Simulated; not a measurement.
# AlCo3: biaxial against axial strain

Aim: for AlCo3, strain the cell in the xy plane and along z independently.

Computed with an electronic-structure code (DFT PBEsol, scalar-relativistic, plane waves, PAW, unless a step's input says otherwise).

1 further run of the same task is left out (set aside as unsound or not needed). Runs told in other sessions of the task aren't counted.

**1. The system as given**

Symmetry: Pm-3m, No. 221, cubic system. Conventional cell: a = 3.529 Å, b = 3.529 Å, c = 3.529 Å, α = 90.00°, β = 90.00°, γ = 90.00°. Al (site symmetry m-3m) is surrounded by 12 Co at 2.50 Å. Co (site symmetry 4/mmm) is surrounded by 4 Al at 2.50 Å and 8 Co at 2.50 Å.

Coordinates:

```xyz
4
Lattice="3.5293 0.0000 0.0000 0.0000 3.5293 0.0000 0.0000 0.0000 3.5293" Properties=species:S:1:pos:R:3 pbc="T T T"
Al    0.0000    0.0000    0.0000
Co    1.7647    1.7647    0.0000
Co    1.7647    0.0000    1.7647
Co    0.0000    1.7647    1.7647
```

It goes back to an entry of the Materials Project, which need not be the stable form.

This cell was relaxed beforehand with the same method: volume 10.99 Å³/atom, gap on the mesh none (metal), site moments up to 1.3 μB.

**2. Zero of energy**

The reference gives a free energy of -15804.2613 eV, pressure -0.03 GPa, largest force 0.000 eV/Å and gap on the mesh none (metal). It was computed beforehand with the settings of the runs below.

**3. Next: biaxial against axial strain**

The cell is strained by p along both x and y and by q along z, with fractional coordinates fixed.

**4. At p = -0.080, q = -0.080**

Input file input.yaml:

```yaml
crystal:
  lattice:
    - [3.246972535, 0.0, 0.0]
    - [0.0, 3.246972535, 0.0]
    - [0.0, 0.0, 3.246972535]
  atoms:
    - { symbol: Al, position: [0.0, 0.0, 0.0] }
    - { symbol: Co, position: [0.5, 0.5, 0.0], spin: 1.45 }
    - { symbol: Co, position: [0.5, 0.0, 0.5], spin: 1.45 }
    - { symbol: Co, position: [0.0, 0.5, 0.5], spin: 1.45 }
basis:
  ecutwfc: 420
kpoints:
  mp_grid: { grid: [14, 14, 14] }
hamiltonian:
  xc: pbesol
scf:
  occupations: { method: gaussian, width: 0.15 }
output:
  forces: true
  stress: true
  eigenvalues: true
  populations: true
magnetization:
  spin_polarized: true
```

The run is started by

```
$ dft run input.yaml --threads 2 --pin off --max-ram 5120MiB --backend cpu --events-out ev --progress --plain --runs-dir out
```

Standard output, shortened:

```text
Warning: RAYON_NUM_THREADS=2 ignored (pool sized by the plan → 2); use --threads N
[...]
Pseudopotentials: kind: paw
Pseudopotential: Al, paw, valence charge 3, recommended cutoff 420 eV (normal), Al.paw
Pseudopotential: Co, paw, valence charge 17, recommended cutoff 420 eV (normal), Co.paw
Functional definition: PBEsol
[...]
Crystal: 4 atoms, lattice volume = 34.232 Å³
Basis set: ecut = 420 eV, 691 PW (Γ), exchange–correlation on 48×48×48 points (8 copies of the dense FFT grid, shifted against one another)
Bands: 36, of which v1, the nominal top of the filled ones, is band 27 counted from 1 (26 counted from 0)
Symmetry: 48 space group operations
Space group: Pm-3m (ITA 221), of the structure as read, at distance tolerance 3.2e-5 Å
Magnetic group: BNS 221.92 (UNI 1594), of the structure as read, at distance tolerance 3.2e-5 Å
k-points: 120 of 2744
[...]
Starting moments: Σ|m| = 4.35 μB on 3 of 4 sites
[...]
SCF iter   1: F=—  HF=-15801.443683 eV  |F-HF|=—  |Δ(HF+E_count)|=         —  Δρ=2.08e-1 (↑2.08e-1 ↓4.85e-2)  dr2=1.07e1  dr2_m=2.96e0  M=1.953 μB ∫|m|=2.027 μB  β_m=0.30  ethr=3.10e-3  ⟨swp⟩=5.8  Hψ=31784  notcnv=0  defer=65
[...]
spin=Collinear: Kerker preconditioning applied to the charge; magnetization (m = ρ↑ − ρ↓) channel mixes plain (no charge-response kernel on spin).
[...]
SCF iter  14: F=-15802.405258 eV  HF=-15802.405258 eV  |F-HF|=9.09e-12  |Δ(HF+E_count)|=  6.04e-10  Δρ=2.18e-7 (↑1.76e-7 ↓2.18e-7)  dr2=1.14e-11  dr2_m=1.90e-12  M=0.478 μB ∫|m|=0.490 μB  ethr=1.31e-11  ⟨swp⟩=6.8  Hψ=35787  notcnv=0
[...]
SCF converged after 14 iterations
Magnetization: 0.4775 μB (27.2388 up, 26.7612 down)
Absolute magnetization: 0.4895 μB (∫|ρ↑−ρ↓|, with the PAW one-centre terms)
Spin contamination: 0.0067 ħ² per cell (⟨S²⟩ above its minimum at these occupations)
Per-site moments (μB) at R_I (Å): [(-0.002899606376826051, 0.9470819728528018), (0.1583623517161818, 0.9470819728528018), (0.15836235171618235, 0.9470819728528018), (0.1583623517161819, 0.9470819728528018)]
Free energy (F): -15802.405258 eV
[...]
E sigma→0 (E₀):  -15802.377330 eV
Entropy (-TS):   -0.055857 eV (-13.964 meV/atom)
Fermi energy:    22.100905 eV
[...]
--- Forces (eV/Å), atoms counted from 1 ---
  atom   1  Al    -0.00000000     0.00000000     0.00000000
  atom   2  Co    -0.00000000     0.00000000    -0.00000000
  atom   3  Co    -0.00000000    -0.00000000     0.00000000
  atom   4  Co     0.00000000     0.00000000     0.00000000
[...]
--- Stress (GPa, compression-positive) ---
       81.915733      -0.000000      -0.000000
        0.000000      81.915733       0.000000
       -0.000000       0.000000      81.915733
  P = ⅓ Tr σ = 81.9157 GPa (819.157 kbar)
--- Band table (eV; the first three rows and the last of 240) ---
[...]
--- Löwdin populations: 4 sites ---
  site symbol       q [e]    m [muB]
     0     Al      3.3793     0.0015
     1     Co     16.7047     0.1584
     2     Co     16.7047     0.1584
     3     Co     16.7047     0.1584
  spilling = 0.009384 (of n_electrons = 54.000000)
```

It took 19 s on 2 threads of Arm Neoverse V1, shared host; peak memory 0.53 GiB.

Per atom:

| atom | moment in the atom's sphere (μB) | Löwdin electrons |
| --- | --- | --- |
| Al1 | 0.00 | 3.38 |
| Co2 | 0.16 | 16.70 |
| Co3 | 0.16 | 16.70 |
| Co4 | 0.16 | 16.70 |

The Löwdin counts miss 0.51 of the 54 electrons, which the atomic orbitals do not span, so they are no charges.

**5. Point p = -0.080, q = 0.000**

Changes to input.yaml since step 4:

```diff
@@ -4,3 +4,3 @@
     - [0.0, 3.246972535, 0.0]
-    - [0.0, 0.0, 3.246972535]
+    - [0.0, 0.0, 3.5293179728]
   atoms:
@@ -23,2 +23,6 @@
   populations: true
+  write_density: true
+  write_potential: true
+  elf: true
+  volumetric_format: npy
 magnetization:
```

The run is started by

```
$ dft run input.yaml --threads 2 --pin off --max-ram 5120MiB --backend cpu --events-out ev --progress --plain --runs-dir out
```

Standard output:

```text
Warning: RAYON_NUM_THREADS=2 ignored (pool sized by the plan → 2); use --threads N
Engine: dft, aarch64-unknown-linux-gnu
[... 4 set-up lines as earlier in the session ...]
  exchange = pbesol_x
  correlation = pbesol_c
Crystal: 4 atoms, lattice volume = 37.209 Å³
Basis set: ecut = 420 eV, 731 PW (Γ), exchange–correlation on 48×48×48 points (8 copies of the dense FFT grid, shifted against one another)
Bands: 36, of which v1, the nominal top of the filled ones, is band 27 counted from 1 (26 counted from 0)
Symmetry: 16 space group operations
Space group: P4/mmm (ITA 123), of the structure as read, at distance tolerance 3.3e-5 Å
Magnetic group: BNS 123.339 (UNI 999), of the structure as read, at distance tolerance 3.3e-5 Å
k-points: 288 of 2744
Non-local potential: Al, projectors of the file, l = 0: 2, l = 1: 2, l = 2: 1
Non-local potential: Co, projectors of the file, l = 0: 3, l = 1: 2, l = 2: 3, l = 3: 1
PAW form: soft (Blöchl's): semilocal exchange-correlation on the pseudo side does not see the compensation charge
PAW frozen core: Al, regenerated for the run's functional, and the local potential with it (the file was generated under x = pbe(κ = 0.804, μ = 0.2195149727645171), c = pbe(β = 0.06672455060314922))
PAW frozen core: Co, regenerated for the run's functional, and the local potential with it (the file was generated under x = pbe(κ = 0.804, μ = 0.2195149727645171), c = pbe(β = 0.06672455060314922))
PAW one-centre angular grid: Al, 110 points (default); XC on 64 Gauss nodes
PAW one-centre angular grid: Co, 590 points (default); XC on 64 Gauss nodes
Initial density: superposition of atomic densities (chi_scale 0.1, normalization cell)
Starting moments: Σ|m| = 4.35 μB on 3 of 4 sites
Initial wavefunctions: pseudopotential atomic-orbital guess
Functional: x = pbesol(κ = 0.804, μ = 0.12345679012345678), c = pbesol(β = 0.046)
SCF iter   1: F=—  HF=-15802.762386 eV  |F-HF|=—  |Δ(HF+E_count)|=         —  Δρ=1.77e-1 (↑1.77e-1 ↓5.15e-2)  dr2=8.71e0  dr2_m=2.34e0  M=2.250 μB ∫|m|=2.333 μB  β_m=0.30  ethr=3.10e-3  ⟨swp⟩=5.6  Hψ=75060  notcnv=0  defer=113
Mixer restart at iter 1: flushing history
preconditioner: auto → Kerker (q_TF=auto, 2.903 Å⁻¹)  [metal: Δε(μ)=0.001 eV  Ē_g=8.832 eV  σ=0.150 eV  W_gap=0.00  n_scr=18 (ndim 8)  ℏωp=33.3 eV  f_vac=0.000  D(μ)=4.80/eV (n_scr^D=80)]
spin=Collinear: Kerker preconditioning applied to the charge; magnetization (m = ρ↑ − ρ↓) channel mixes plain (no charge-response kernel on spin).
SCF iter   2: F=—  HF=-15799.262390 eV  |F-HF|=—  |Δ(HF+E_count)|=    3.50e0  Δρ=5.46e-2 (↑5.46e-2 ↓4.15e-2)  dr2=3.60e-1  dr2_m=6.77e-1  M=2.509 μB ∫|m|=2.597 μB  β_m=0.36  ethr=3.10e-3  ⟨swp⟩=3.4  Hψ=43644  notcnv=0  defer=1345
SCF iter   3: F=—  HF=-15801.134919 eV  |F-HF|=—  |Δ(HF+E_count)|=    1.87e0  Δρ=5.19e-2 (↑3.08e-2 ↓5.19e-2)  dr2=2.72e-1  dr2_m=5.34e-1  M=2.194 μB ∫|m|=2.285 μB  β_m=0.68  ethr=6.67e-4  ⟨swp⟩=2.8  Hψ=34162  notcnv=0  defer=1329
SCF iter   4: F=—  HF=-15802.961856 eV  |F-HF|=—  |Δ(HF+E_count)|=    1.83e0  Δρ=5.03e-2 (↑2.14e-2 ↓5.03e-2)  dr2=4.18e-1  dr2_m=4.12e-1  M=1.739 μB ∫|m|=1.828 μB  β_m=0.43  ethr=5.04e-4  ⟨swp⟩=2.0  Hψ=32642  notcnv=0  defer=1329
SCF iter   5: F=—  HF=-15803.155567 eV  |F-HF|=—  |Δ(HF+E_count)|=   1.94e-1  Δρ=2.42e-2 (↑2.42e-2 ↓2.11e-2)  dr2=4.80e-2  dr2_m=1.64e-1  M=1.489 μB ∫|m|=1.550 μB  β_m=0.63  ethr=5.04e-4  ⟨swp⟩=2.3  Hψ=32495  notcnv=0  defer=1350
SCF iter   6: F=—  HF=-15803.496585 eV  |F-HF|=—  |Δ(HF+E_count)|=   3.41e-1  Δρ=1.61e-2 (↑1.61e-2 ↓1.21e-2)  dr2=1.54e-1  dr2_m=2.18e-3  M=0.958 μB ∫|m|=0.996 μB  β_m=0.72  ethr=8.90e-5  ⟨swp⟩=2.1  Hψ=41184  notcnv=0  defer=1355
SCF iter   7: F=—  HF=-15803.457387 eV  |F-HF|=—  |Δ(HF+E_count)|=   3.92e-2  Δρ=8.80e-3 (↑8.48e-3 ↓8.80e-3)  dr2=5.09e-2  dr2_m=3.55e-3  M=0.886 μB ∫|m|=0.925 μB  β_m=0.86  ethr=8.90e-5  ⟨swp⟩=2.0  Hψ=35185  notcnv=0  defer=1337
SCF iter   8: F=—  HF=-15803.468626 eV  |F-HF|=—  |Δ(HF+E_count)|=   1.12e-2  Δρ=4.82e-3 (↑2.11e-3 ↓4.82e-3)  dr2=3.18e-3  dr2_m=3.67e-3  M=0.989 μB ∫|m|=1.031 μB  β_m=0.80  ethr=8.90e-5  ⟨swp⟩=2.0  Hψ=35892  notcnv=0  defer=1333
SCF iter   9: F=—  HF=-15803.468684 eV  |F-HF|=—  |Δ(HF+E_count)|=   5.87e-5  Δρ=1.31e-3 (↑1.31e-3 ↓7.10e-4)  dr2=1.14e-3  dr2_m=4.57e-5  M=0.922 μB ∫|m|=0.959 μB  β_m=0.88  ethr=5.88e-6  ⟨swp⟩=2.0  Hψ=30988  notcnv=0  defer=1313
[... 38 lines left out ...]
SCF 1 converged in 43 iterations: F = -15803.468832 eV  dr2 = 4.03e-8
Starting moments: Σ|m| = 9 μB on 3 of 4 sites
[... 1 line left out ...]
preconditioner: auto → Kerker (q_TF=auto, 2.903 Å⁻¹)  [metal: Δε(μ)=0.002 eV  Ē_g=9.461 eV  σ=0.150 eV  W_gap=0.01  n_scr=18 (ndim 8)  ℏωp=33.3 eV  f_vac=0.000  D(μ)=4.97/eV (n_scr^D=80)]
spin=Collinear: Kerker preconditioning applied to the charge; magnetization (m = ρ↑ − ρ↓) channel mixes plain (no charge-response kernel on spin).
[... 8 lines left out ...]
spin-set hold released at iteration 8 (site moments contracting): the magnetisation degrees of freedom join the quasi-Newton model from the next iteration; the mixer history was flushed
[... 12 lines left out ...]
SCF iter  21: F=—  HF=-15803.468820 eV  |F-HF|=—  |Δ(HF+E_count)|=   1.67e-5  Δρ=3.59e-4 (↑3.06e-4 ↓3.59e-4)  dr2=9.78e-6  dr2_m=3.09e-5  M=0.919 μB ∫|m|=0.956 μB  β_m=0.95  ethr=3.02e-8  ⟨swp⟩=2.1  Hψ=25402  notcnv=0  defer=1206
SCF iter  22: F=—  HF=-15803.468830 eV  |F-HF|=—  |Δ(HF+E_count)|=   9.89e-6  Δρ=1.71e-4 (↑1.40e-4 ↓1.71e-4)  dr2=5.08e-6  dr2_m=5.22e-6  M=0.920 μB ∫|m|=0.956 μB  β_m=0.95  ethr=1.81e-8  ⟨swp⟩=2.1  Hψ=33146  notcnv=0  defer=1206
SCF iter  23: F=—  HF=-15803.468832 eV  |F-HF|=—  |Δ(HF+E_count)|=   1.65e-6  Δρ=1.14e-4 (↑6.70e-5 ↓1.14e-4)  dr2=8.18e-6  dr2_m=5.47e-7  M=0.914 μB ∫|m|=0.951 μB  β_m=0.97  ethr=9.41e-9  ⟨swp⟩=2.1  Hψ=28546  notcnv=0  defer=1205
SCF iter  24: F=—  HF=-15803.468834 eV  |F-HF|=—  |Δ(HF+E_count)|=   2.42e-6  Δρ=2.40e-4 (↑1.89e-4 ↓2.40e-4)  dr2=5.01e-5  dr2_m=5.49e-7  M=0.914 μB ∫|m|=0.950 μB  β_m=0.66  ethr=9.41e-9  ⟨swp⟩=2.0  Hψ=33238  notcnv=0  defer=1205  recentre
SCF iter  25: F=—  HF=-15803.468832 eV  |F-HF|=—  |Δ(HF+E_count)|=   2.56e-6  Δρ=4.40e-5 (↑2.90e-5 ↓4.40e-5)  dr2=1.57e-6  dr2_m=4.22e-8  M=0.915 μB ∫|m|=0.951 μB  β_m=0.60  ethr=9.41e-9  ⟨swp⟩=2.0  Hψ=27052  notcnv=0  defer=1205
SCF iter  26: F=—  HF=-15803.468832 eV  |F-HF|=—  |Δ(HF+E_count)|=   3.93e-8  Δρ=1.39e-5 (↑9.53e-6 ↓1.39e-5)  dr2=1.19e-7  dr2_m=9.54e-9  M=0.915 μB ∫|m|=0.952 μB  β_m=0.76  ethr=2.91e-9  ⟨swp⟩=1.0  Hψ=19549  notcnv=0  defer=1205
SCF iter  27: F=—  HF=-15803.468832 eV  |F-HF|=—  |Δ(HF+E_count)|=   2.07e-8  Δρ=1.64e-5 (↑1.13e-5 ↓1.64e-5)  dr2=2.02e-7  dr2_m=4.01e-9  M=0.915 μB ∫|m|=0.952 μB  β_m=0.76  ethr=1.85e-10  ⟨swp⟩=2.0  Hψ=38725  notcnv=0
iter 28 met the thresholds in force, and the SCF goes on: an eigenvalue changes by 0.64 meV, over its tolerance of 0.50 meV (output.eigenvalues, Limitations)
SCF iter  28: F=-15803.468832 eV  HF=-15803.468832 eV  |F-HF|=1.69e-8  |Δ(HF+E_count)|=   9.81e-9  Δρ=4.65e-6 (↑3.58e-6 ↓4.65e-6)  dr2=1.83e-8  dr2_m=5.02e-10  M=0.916 μB ∫|m|=0.952 μB  β_m=0.88  ethr=1.85e-10  ⟨swp⟩=1.0  Hψ=45690  notcnv=0
SCF iter  29: F=-15803.468832 eV  HF=-15803.468832 eV  |F-HF|=3.57e-10  |Δ(HF+E_count)|=  4.44e-10  Δρ=1.23e-6 (↑6.31e-7 ↓1.23e-6)  dr2=3.69e-10  dr2_m=9.19e-11  M=0.916 μB ∫|m|=0.952 μB  ethr=3.40e-11  ⟨swp⟩=1.0  Hψ=42554  notcnv=0
SCF 2 converged in 29 iterations: F = -15803.468832 eV  dr2 = 3.69e-10
at 1 of the mixer's solves, the last at iteration 39, it left a direction of its history that read negative out of its fit and stepped the other way along it
SCF converged after 43 iterations
Magnetization: 0.9155 μB (27.4577 up, 26.5423 down)
Absolute magnetization: 0.9518 μB (∫|ρ↑−ρ↓|, with the PAW one-centre terms)
Spin contamination: 0.0156 ħ² per cell (⟨S²⟩ above its minimum at these occupations)
Per-site moments (μB) at R_I (Å): [(-0.006304324339541917, 0.9470819728528018), (0.10466196890617076, 0.9470819728528018), (0.40596543440414073, 0.9470819728528018), (0.4059654344041416, 0.9470819728528018)]
Free energy (F): -15803.468832 eV
Harris-Foulkes:  -15803.468832 eV  (|F-HF|=3.65e-8)
Internal energy: -15803.411742 eV  (E = F + TS)
E sigma→0 (E₀):  -15803.440287 eV
Entropy (-TS):   -0.057090 eV (-14.272 meV/atom)
Fermi energy:    20.072674 eV
--- Per-component energies (eV) ---
  E_band       = -613.132471
  E_kinetic    = 1416.529168
  E_local      = -9224.146856  (includes V_loc(G=0)·N_el)
  E_nonlocal   = 1381.058019
  E_hartree    = 3974.088885
  E_xc         = -523.358702
  E_vxc        = -656.778470  (∫ρ·V_xc dr)
  E_paw        = -4909.129341  (= ΣΔE_a)
  E_vpaw       = -1477.969953  (= ΣTr[D̂ρ^β])
  E_aug_tail   = 0.000175  (compensation charges beyond the density's cutoff)
  E_ewald      = -7919.037488
  E_core_change = 0.584397  (= ΣΔE_core)
  E_smearing   = -0.057090  (= −TS)
  E_closure    = -0.000000  (closes the sum)
  Σ components = -15803.468832   (vs F -15803.468832, Δ=0.00e0)
--- Forces (eV/Å), atoms counted from 1 ---
  atom   1  Al    -0.00000000     0.00000000     0.00000000
  atom   2  Co     0.00000000    -0.00000000     0.00000000
  atom   3  Co     0.00000000     0.00000000     0.00000000
  atom   4  Co     0.00000000     0.00000000     0.00000000
  max |Σ_I F_I| component: 2.75e-28 eV/Å
--- Stress (GPa, compression-positive) ---
       47.020454       0.000000       0.000000
        0.000000      47.020454       0.000000
        0.000000       0.000000      35.269630
  P = ⅓ Tr σ = 43.1035 GPa (431.035 kbar)
--- Band table (eV; the first three rows and the last of 576) ---
  k-point 0 ↑: bands = ["-74.8169", "-74.7079", "-74.4643", "-38.4461", "-38.4461", "-38.2687", "-38.0835", "-38.0704", "-38.0704", "-37.8999", "-37.8999", "-37.8248", "8.9185", "14.2923", "15.2794", "15.5951", "15.9439", "15.9616", "15.9616", "18.7116", "18.9602", "18.9602", "19.6899", "19.9203", "20.0173", "20.5798", "20.8014", "20.8014", "21.1526", "21.9736", "21.9736", "27.6849", "29.1127", "30.2764", "33.4321", "34.1022"]
  k-point 1 ↑: bands = ["-74.8166", "-74.7079", "-74.4645", "-38.4451", "-38.4451", "-38.2651", "-38.0837", "-38.0700", "-38.0700", "-37.9013", "-37.9013", "-37.8288", "8.9840", "14.3180", "15.2336", "15.6423", "15.9584", "15.9825", "15.9825", "18.6930", "18.9259", "18.9259", "19.5149", "19.8704", "20.0162", "20.5375", "20.5915", "20.5915", "21.1526", "22.2571", "22.2571", "27.9511", "29.0696", "30.3124", "33.3377", "33.6595"]
  k-point 2 ↑: bands = ["-74.8159", "-74.7079", "-74.4653", "-38.4425", "-38.4425", "-38.2547", "-38.0841", "-38.0687", "-38.0687", "-37.9052", "-37.9052", "-37.8406", "9.1788", "14.3796", "15.0932", "15.7804", "16.0002", "16.0439", "16.0439", "18.6396", "18.8256", "18.8256", "19.0801", "19.7389", "20.0098", "20.2202", "20.2202", "20.4153", "21.1528", "22.8509", "22.8509", "28.6098", "28.9479", "30.4568", "32.6819", "32.6819"]
  k-point 287 ↓: bands = ["-74.3432", "-74.2814", "-74.2814", "-38.1186", "-37.9575", "-37.9306", "-37.9306", "-37.6653", "-37.6222", "-37.6222", "-37.5473", "-37.5084", "13.4134", "15.3534", "15.4382", "15.4382", "17.7696", "17.7696", "17.8408", "17.8408", "18.0251", "18.4307", "19.1286", "19.2703", "19.2703", "19.2988", "19.8614", "19.9253", "20.7973", "21.0045", "21.0045", "25.7863", "25.9066", "26.4685", "26.4685", "39.4087"]
--- Löwdin populations: 4 sites ---
  site symbol       q [e]    m [muB]
     0     Al      3.4353    -0.0046
     1     Co     16.7048     0.1046
     2     Co     16.6710     0.4086
     3     Co     16.6710     0.4086
  spilling = 0.009591 (of n_electrons = 54.000000)
```

Run time: 3 min. Hardware: 2 threads of Arm Neoverse V1, shared host; peak memory 1 GiB.

Site by site:

| atom | moment in the atom's sphere (μB) | Löwdin electrons |
| --- | --- | --- |
| Al1 | -0.01 | 3.44 |
| Co2 | 0.10 | 16.70 |
| Co3 | 0.41 | 16.67 |
| Co4 | 0.41 | 16.67 |

The Löwdin counts miss 0.52 of the 54 electrons, which the atomic orbitals do not span, so they are no charges.

Density in a lattice plane of the grid's cell (edges 3.25 and 3.53 Å, at 0.000 of the third edge), which holds Al and Co.

Ten even steps from ' ' (0.07 e/Å³) to '@' (52.03 e/Å³):
```
                                            
                                            
                                            
                                            
                                            
                                            
                    ......                  
                  ..------..                
                ..--**##**--..              
                ::==%%@@%%==::              
                ..--**##**--..              
                  ..------..                
                    ......                  
                                            
                                            
                                            
                                            
                                            
                                            
                                            
```
Columns run along the first of these edges and rows up along the second, over one cell in 22 and 20 even steps from the bottom left corner. Atoms in the plane (fractional): Al at (0.00, 0.00), Co at (0.50, 0.50).

ELF in the same plane.

Ten even steps from ' ' (0.02) to '@' (0.98):
```
          ::--====----------====--::        
        ..--======----------======--..      
      ..--======----::::::----======--..    
..::::--======--::::::::::::::--======--::::
------====----::::..........::::----====----
========----::::::::::::::::::::::----======
====----::::::::--==++++++==--::::::::----==
------::::..::--==**%%%%%%**==--::..::::----
------::....::--**%%@@@@@@%%**--::....::----
----::::....::==##@@@@@@@@@@##==::....::::--
------::....::--**%%@@@@@@%%**--::....::----
------::::..::--==**%%%%%%**==--::..::::----
====----::::::::--==++++++==--::::::::----==
========----::::::::::::::::::::::----======
------====----::::..........::::----====----
..::::--======--::::::::::::::--======--::::
      ..--======----::::::----======--..    
        ..--======----------======--..      
          ::--====----------====--::        
          ::--====----------====--::        
```
Columns run along the first of these edges and rows up along the second, over one cell in 22 and 20 even steps from the bottom left corner. Atoms in the plane (fractional): Al at (0.00, 0.00), Co at (0.50, 0.50).

Both are smooth fields of the valence electrons: close to the nuclei they are not physical.

Spin density (up less down) in a lattice plane of the grid's cell (edges 3.25 and 3.53 Å, at 0.000 of the third edge), which holds Al and Co.

Ten even steps from ' ' (0.00 e/Å³) to '@' (1.61 e/Å³):
```
                                            
                                            
                                            
                                            
                                            
                                            
                                            
                  ..::::::..                
                ..--++**++--..              
              ..::==%%@@%%==::..            
                ..--++**++--..              
                  ..::::::..                
                                            
                                            
                                            
                                            
                                            
                                            
                                            
                                            
```
Columns run along the first of these edges and rows up along the second, over one cell in 22 and 20 even steps from the bottom left corner. Atoms in the plane (fractional): Al at (0.00, 0.00), Co at (0.50, 0.50).

Maxima of ELF outside the ion cores: 0.51 beside Al, off the lines to its neighbours, 1.0 Å from Al.

(Continued in part 2 of 2.)
